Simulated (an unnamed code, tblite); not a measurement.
# Hg6Se6 wurtzite hole sphere (Hg₆Se₆): spin-state energies by level

Is the singlet the ground state of Hg6Se6 wurtzite hole sphere (Hg₆Se₆)? Other spin states are computed and compared level by level.

Computed with the unnamed code, Gaussian basis. Level: as each input shows.

The runs, in order: triplet, at the geometry of the singlet (GFN1-xTB, GFN2-xTB, PBE0-D4/def2-TZVP, PBE-D4/def2-TZVP); the singlet's energies come from earlier runs.

## (1) The relaxed structure

The geometry is that of the singlet, from an earlier relaxation (PBE-D4/def2-SVP).

12 atoms, charge 0, spin multiplicity 1.

Bond lengths: Se1–Hg2 2.562 Å, Se1–Hg7 2.562 Å, Hg2–Se5 2.562 Å, Hg3–Se4 2.562 Å, Hg3–Se8 2.562 Å, Se4–Hg6 2.562 Å, Se5–Hg10 2.562 Å, Hg6–Se12 2.562 Å, Hg7–Se9 2.562 Å, Se8–Hg11 2.562 Å, Se9–Hg10 2.562 Å, Hg11–Se12 2.562 Å. Angles: Hg2–Se1–Hg7 82.4°, Se1–Hg2–Se5 157.4°, Se4–Hg3–Se8 157.4°, Hg3–Se4–Hg6 82.4°, Hg2–Se5–Hg10 82.4°, Se4–Hg6–Se12 157.4°, Se1–Hg7–Se9 157.4°, Hg3–Se8–Hg11 82.4°, Hg7–Se9–Hg10 82.4°, Se5–Hg10–Se9 157.4°, Se8–Hg11–Se12 157.4°, Hg6–Se12–Hg11 82.4°.

Hg takes a core potential in the def2 sets. No spin-orbit coupling is included.

## (2) Triplet at the fixed geometry, GFN1-xTB

Tight binding, by tblite at 300 K electronic temperature and without a spin-polarisation term:

```python
tblite.interface.Calculator('GFN1-xTB', numbers, positions, charge=0, uhf=2).singlepoint()
```

Energy -695.0661 eV.

## (3) Triplet at the fixed geometry, GFN2-xTB

Tight binding, by tblite at 300 K electronic temperature and without a spin-polarisation term:

```python
tblite.interface.Calculator('GFN2-xTB', numbers, positions, charge=0, uhf=2).singlepoint()
```

Energy -656.6757 eV.

## (4) Triplet at the fixed geometry, PBE0-D4/def2-TZVP

Contents of in.yaml:

```yaml
crystal:
  periodic: [false, false, false]
  atoms:
    - {symbol: Se, position_ang: [-0.013350, -2.904156, -1.590776]}
    - {symbol: Hg, position_ang: [-1.695968, -0.972511, -1.537201]}
    - {symbol: Hg, position_ang: [-0.001124, -1.947038, 1.547227]}
    - {symbol: Se, position_ang: [-2.512145, -1.440569, 1.605861]}
    - {symbol: Se, position_ang: [-2.513187, 1.455389, -1.590532]}
    - {symbol: Hg, position_ang: [-1.681001, 0.982490, 1.547159]}
    - {symbol: Hg, position_ang: [1.680971, -0.982462, -1.547222]}
    - {symbol: Se, position_ang: [2.513188, -1.455361, 1.590680]}
    - {symbol: Se, position_ang: [2.512152, 1.440551, -1.606014]}
    - {symbol: Hg, position_ang: [0.001142, 1.947029, -1.547252]}
    - {symbol: Hg, position_ang: [1.695930, 0.972483, 1.537295]}
    - {symbol: Se, position_ang: [0.013392, 2.904156, 1.590764]}
basis:
  gaussian: {orbitals: def2-TZVP, fitting: {mean_field: def2-universal-jkfit}}
magnetization: {spin_polarized: true, initial_magnetization: 2}
hamiltonian: {xc: pbe0, dispersion: d4}
scf: {omitted_lower_state_checks: [starts]}
output: {orbitals: {seedname: orbitals}}
```

Launch:

```console
$ dft run in.yaml --threads 2 --pin off --events-out ev --progress --plain --max-ram 20480MiB --backend cuda --devices 0, --max-vram 18GiB
```

Output:

```text
Functional definition: PBE0
  name "PBE0"
  cite "Adamo & Barone, J. Chem. Phys. 110, 6158 (1999) doi:10.1063/1.478522"
  cite "Perdew, Burke & Ernzerhof, Phys. Rev. Lett. 77, 3865 (1996) doi:10.1103/PhysRevLett.77.3865"
  parent pbe
  parameter a = 0.25
  parameter kappa = 0.804
  parameter beta = 0.06672455060314922
  exchange = (1 - a)*pbe_x(kappa = kappa, mu = beta*pi^2/3) + a*exact_x
  correlation = pbe_c(beta = beta)
these checks for a lower state are left out or cut short: starts
3078 factors; integrals over basis functions are off by at most 2.3e-1 eV
mean field evaluation 1: about -417110.8205 eV, gradient 3.8e1 eV
mean field evaluation 2: about -417092.8003 eV, gradient 7.4e1 eV
mean field evaluation 4: about -417118.7577 eV, gradient 4.5e0 eV
mean field evaluation 8: about -417118.8431 eV, gradient 4.5e-1 eV
mean field evaluation 16: about -417118.8531 eV, gradient 8.0e-3 eV
mean field evaluation 32: about -417118.8537 eV, gradient 2.0e-5 eV
mean field -417118.85373921 eV, -15328.8351416021 hartree, gradient 6.6e-6 eV, S^2 2.013124; 0 other end points of the search recorded, 0 dependent functions left out
reference -417118.85379048 eV, -15328.8351434863 hartree; 163, 161 occupied and 383, 385 virtual orbitals, 3078 factors
Total energy: -417120.28593766 eV, -15328.8877739246 hartree
Checks for a lower state left out: starts
```

It took 25 s on 1 × H100 (card shared with other runs) with 2 threads of AMD EPYC 7R13, shared host; peak host memory 1.2 GiB.

From the report: HOMO -4.14 eV, LUMO -5.68 eV (over both spins; with the spin held, an empty level of the minority spin lies below the top filled one); ⟨S²⟩ 2.013 (pure: 2.00).

## (5) Triplet at the fixed geometry, PBE-D4/def2-TZVP

start.molden holds the orbitals of an earlier run on this state, given as this run's starting guess.

Changes to in.yaml since step 4:

```diff
@@ -16,5 +16,5 @@
 basis:
-  gaussian: {orbitals: def2-TZVP, fitting: {mean_field: def2-universal-jkfit}}
+  gaussian: {orbitals: def2-TZVP, fitting: {mean_field: def2-universal-jkfit}, initial_orbitals: start.molden}
 magnetization: {spin_polarized: true, initial_magnetization: 2}
-hamiltonian: {xc: pbe0, dispersion: d4}
+hamiltonian: {xc: pbe, dispersion: d4}
 scf: {omitted_lower_state_checks: [starts]}
```

The command is unchanged.

Output:

```text
Functional definition: PBE
  name "PBE"
  cite "Perdew, Burke & Ernzerhof, Phys. Rev. Lett. 77, 3865 (1996) doi:10.1103/PhysRevLett.77.3865"
  parent pbe
  parameter kappa = 0.804
  parameter beta = 0.06672455060314922
  exchange = pbe_x(kappa = kappa, mu = beta*pi^2/3)
  correlation = pbe_c(beta = beta)
these checks for a lower state are left out or cut short: starts
3078 factors; integrals over basis functions are off by at most 2.3e-1 eV
mean field evaluation 1: about -417113.1248 eV, gradient 1.6e1 eV
mean field evaluation 2: about -417113.6410 eV, gradient 6.8e-1 eV
mean field evaluation 4: about -417113.6660 eV, gradient 4.8e-2 eV
mean field evaluation 8: about -417113.6687 eV, gradient 5.8e-3 eV
mean field evaluation 16: about -417113.6687 eV, gradient 7.8e-5 eV
mean field -417113.66867158 eV, -15328.6445938811 hartree, gradient 1.5e-6 eV, S^2 2.002820; 0 other end points of the search recorded, 0 dependent functions left out
reference -417113.66873802 eV, -15328.6445963229 hartree; 163, 161 occupied and 383, 385 virtual orbitals, 3078 factors
Total energy: -417115.25447760 eV, -15328.7028711776 hartree
Checks for a lower state left out: starts
```

Run time: 9 s. Hardware: 1 × H100 (card shared with other runs) with 2 threads of AMD EPYC 7R13, shared host; peak host memory 1.2 GiB.

From the report: HOMO -3.90 eV, LUMO -5.74 eV (over both spins; with the spin held, an empty level of the minority spin lies below the top filled one); ⟨S²⟩ 2.003 (pure: 2.00).

## (6) Triplet less singlet, vertical

The singlet's energies are those of its earlier runs, whose logs aren't repeated here.

| level | triplet less singlet, vertical (kcal/mol) | time |
| --- | --- | --- |
| GFN1-xTB | +68.4 | – |
| GFN2-xTB | +51.1 | – |
| PBE-D4/def2-TZVP | +41.9 | 12 s |
| PBE0-D4/def2-TZVP | +57.6 | 31 s |

Times add the two runs. Tight binding without a spin term can't rank spin states.

## (7) What came out

| quantity | value |
| --- | --- |
| triplet less singlet, vertical, functionals in def2-TZVP | +41.9 (PBE-D4) to +57.6 kcal/mol (PBE0-D4) |

In words: All functionals put the triplet above the singlet, over a spread of 15.7 kcal/mol. The checks for a lower triplet were left out, so another state of that spin may lie lower. These are electronic energies, without zero-point motion, entropy or surroundings. Spin-orbit coupling is left out too; for so heavy a metal it can shift spin gaps by tenths of an eV.
